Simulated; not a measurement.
Here is a calculation.

The input input.yaml:

```yaml
crystal:
  lattice:
    - [3.979521, 0.0, 0.0]
    - [0.0, 3.979521, 0.0]
    - [0.0, 0.0, 3.979521]
  atoms:
    - { symbol: Pt, position: [0.004495, 0.50518, 0.499084] }
    - { symbol: Pt, position: [0.505509, 0.001235, 0.506619] }
    - { symbol: Pt, position: [0.504774, 0.501359, -0.00922] }
    - { symbol: Mo, position: [0.004911, -0.000477, -0.001758] }
kpoints:
  mp_grid: { grid: [7, 7, 7] }
scf:
  occupations: { method: fermi_dirac, width: 0.05 }
hamiltonian:
  xc: pbesol
  pseudopotentials: { kind: all_electron, lapw: { basis_error: 0.001 } }
output:
  forces: true
  stress: true
  eigenvalues: true
  populations: true
```

Potentials or basis: all-electron LAPW, scalar-relativistic.

Run with:

```sh
$ dft run input.yaml --threads 2 --pin off --max-ram 8192MiB --backend cpu --events-out ev --progress --plain --runs-dir out
```

Q: What does it give for the band gap on the k mesh?

A: None (metal or under the smearing width).

Q: Predict the pressure.

A: -12.4 GPa.

Stress tensor (GPa, compression positive):
```
-12.50  -0.01   0.00
 -0.01 -12.36   0.02
  0.00   0.02 -12.35
```

The run has no spin-orbit coupling, so splittings on Pt are missing.

Cost: the PBEsol single point behind this (4 atoms in its input) took 6.8 min on 2 threads of Arm Neoverse V2, with a peak memory of 2.2 GiB. The host was shared, and the program was a development build.
